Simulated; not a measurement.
# B2H4OSi: inputs that go wrong

Aim: try 3 inputs for B2H4OSi as typed, read how each ends, and find what has to change.

Computed with an electronic-structure code, Gaussian basis. Level: the settings change from run to run.

1 further run of the same task is left out (it didn't finish).

### 1 The relaxed structure

An earlier PBE0-D4 in a triple-zeta def2 set relaxation fixed the geometry.

SMILES `B[SiH]1BO1`, 8 atoms, charge 0, spin multiplicity 1.

Atoms are counted from 1 here; the program's logs count them from 0.

Bond lengths: B1–Si2 1.952 Å, B1–H5 1.195 Å, B1–H6 1.194 Å, Si2–B3 1.935 Å, Si2–O4 1.774 Å, Si2–H7 1.482 Å, B3–O4 1.324 Å, B3–H8 1.189 Å. Angles: Si2–B1–H5 120.6°, Si2–B1–H6 120.0°, H5–B1–H6 119.1°, B1–Si2–B3 119.5°, B1–Si2–O4 116.0°, B1–Si2–H7 122.2°, B3–Si2–O4 41.5°, B3–Si2–H7 118.2°, O4–Si2–H7 109.2°, Si2–B3–O4 62.7°, Si2–B3–H8 163.5°, O4–B3–H8 133.8°, Si2–O4–B3 75.8°.

### 2 Try 1

File in.yaml:

```yaml
crystal:
  periodic: [false, false, false]
  atoms:
    - {symbol: B, position_ang: [-0.599527, 1.496064, -0.367359]}
    - {symbol: Si, position_ang: [0.642577, -0.001443, -0.211902]}
    - {symbol: B, position_ang: [-0.014248, -1.728521, 0.363440]}
    - {symbol: O, position_ang: [0.533613, -0.950159, 1.283040]}
    - {symbol: H, position_ang: [-1.155002, 1.949852, 0.751976]}
    - {symbol: H, position_ang: [-1.455002, 1.649852, 0.451976]}
    - {symbol: H, position_ang: [2.063897, 0.106090, -0.619259]}
    - {symbol: H, position_ang: [-0.484654, -2.820332, 0.383677]}
basis:
  gaussian: {orbitals: def2-TZVPD}
magnetization: {spin_polarized: true, initial_magnetization: 2}
hamiltonian: {xc: {name: B3LYP}}
scf: {lower_state_search: off}
```

Started as:

```bash
$ dft run in.yaml --threads 2 --pin off --events-out ev --progress --plain --max-ram 4352MiB
```

The log of the run:

```text
Functional definition: B3LYP
  name "B3LYP"
  cite "Stephens, Devlin, Chabalowski & Frisch, J. Phys. Chem. 98, 11623 (1994) doi:10.1021/j100096a001"
  cite "Becke, Phys. Rev. A 38, 3098 (1988) doi:10.1103/PhysRevA.38.3098"
  cite "Lee, Yang & Parr, Phys. Rev. B 37, 785 (1988) doi:10.1103/PhysRevB.37.785"
  cite "Vosko, Wilk & Nusair, Can. J. Phys. 58, 1200 (1980) doi:10.1139/p80-159"
  parameter a0 = 0.2
  parameter ax = 0.72
  parameter ac = 0.81
  exchange = (1 - a0 - ax)*slater_x + ax*b88_x + a0*exact_x
  correlation = (1 - ac)*vwn_rpa_c + ac*lyp_c
these checks for a lower state are left out or cut short: stability, starts, cluster_reference, orbital_swaps, neighbouring_geometries, increment
1007 factors; their error is unknown
mean field evaluation 1: about -11331.1468 eV, gradient 4.1e1 eV
mean field evaluation 2: about -11295.7253 eV, gradient 9.7e1 eV
mean field evaluation 4: about -11337.4746 eV, gradient 5.4e0 eV
mean field evaluation 8: about -11337.6579 eV, gradient 1.4e-1 eV
mean field evaluation 16: about -11337.6549 eV, gradient 5.1e-4 eV
mean field -11337.65490950 eV, -416.6511329857 hartree, gradient 2.4e-6 eV, S^2 2.009571; 0 other end points of the search recorded, 0 dependent functions left out
reference -11337.65519119 eV, -416.6511433375 hartree; 19, 17 occupied and 174, 176 virtual orbitals, 1007 factors
Total energy: -11337.65519119 eV, -416.6511433375 hartree
Checks for a lower state left out: stability, starts, cluster_reference, orbital_swaps, neighbouring_geometries, increment
```

It took 4.3 s on 2 threads of Arm Neoverse V1, shared host; peak memory 0.43 GiB.

Diagnosis: The run converged, but a converged run isn't a right one. One atom was put on top of another. The shortest distance is 0.52 Å (H5–H6), against 1.19 Å in the relaxed molecule. It also asks for charge 0 and multiplicity 3, another species or state than the molecule above. Its energy is no property of the relaxed molecule. To mend it, restore the atom's position, and set charge and spin to those of the species named.

### 3 Try 2

File in.yaml:

```yaml
crystal:
  periodic: [false, false, false]
  atoms:
    - {symbol: B, position_ang: [-0.599527, 1.496064, -0.367359]}
    - {symbol: Si, position_ang: [0.642577, -0.001443, -0.211902]}
    - {symbol: B, position_ang: [-0.014248, -1.728521, 0.363440]}
    - {symbol: O, position_ang: [0.533613, -0.950159, 1.283040]}
    - {symbol: H, position_ang: [-0.594453, 2.191250, -1.339412]}
    - {symbol: H, position_ang: [-1.455002, 1.649852, 0.451976]}
    - {symbol: H, position_ang: [2.063897, 0.106090, -0.619259]}
    - {symbol: H, position_ang: [-0.484654, -2.820332, 0.383677]}
basis:
  gaussian: {orbitals: "6-31++G**"}
magnetization: {spin_polarized: true, initial_magnetization: 1}
hamiltonian: {xc: {name: B97}}
output: {forces: true}
```

Launched as before.

The log of the run:

```text
Error: a molecule whose nuclei and cores have a total charge of 36 cannot have a net charge of 0 together with 1 unpaired electrons
```

It took 0.05 s on 2 threads of Arm Neoverse V1, shared host.

What is wrong: Refused before any calculation. The number of unpaired electrons doesn't fit the electron count. Fix: make charge and initial_magnetization agree: an even electron count takes an even number of unpaired electrons.

### 4 Try 3

File in.yaml:

```yaml
crystal:
  periodic: [false, false, false]
  atoms:
    - {symbol: B, position_ang: [-0.599527, 1.496064, -0.367359]}
    - {symbol: Si, position_ang: [0.642577, -0.001443, -0.211902]}
    - {symbol: B, position_ang: [-0.014248, -1.728521, 0.363440]}
    - {symbol: O, position_ang: [0.533613, -0.950159, 1.283040]}
    - {symbol: H, position_ang: [-0.594453, 2.191250, -1.339412]}
    - {symbol: H, position_ang: [-1.455002, 1.649852, 0.451976]}
    - {symbol: H, position_ang: [2.063897, 0.106090, -0.619259]}
    - {symbol: H, position_ang: [-0.484654, -2.820332, 0.383677]}
basis:
  gaussian: {orbitals: def2-TZVPPP, point_charges: [{charge: -1.00, position_ang: [5.656, 0.171, 0.783]}]}
magnetization: {spin_polarized: true, initial_magnetization: 2}
hamiltonian: {xc: {name: B3LYP}, dispersion: d4}
```

Same command.

The log of the run:

```text
Error: <dir> can't be read: No such file or directory (os error 2)
```

Wall time 0.05 s (2 threads of Arm Neoverse V1, shared host).

Diagnosis: The run ended at the input check. The line that matters: «<dir> can't be read: No such file or directory (os error 2)» The program finds no basis under the name given. The cure: choose a basis that the program's library holds for every element. The input also asks for charge 0 and multiplicity 3, not those of the species named; set them back first.

### 5 Summary

```
try              level      ended                                                            cause    time
  1   B3LYP/def2-TZVPD  converged                               one atom was put on top of another   4.3 s
  2      B97/6-31++G**    refused  the number of unpaired electrons doesn't fit the electron count  0.05 s
  3  B3LYP/def2-TZVPPP    refused                  the program finds no basis under the name given  0.05 s
```

**Reading.** 1 converged, 2 refused. A refusal costs next to no computing time. The dangerous case is the input that converges on a wrong geometry, charge, spin, basis or grid: often only a look at the input shows it.
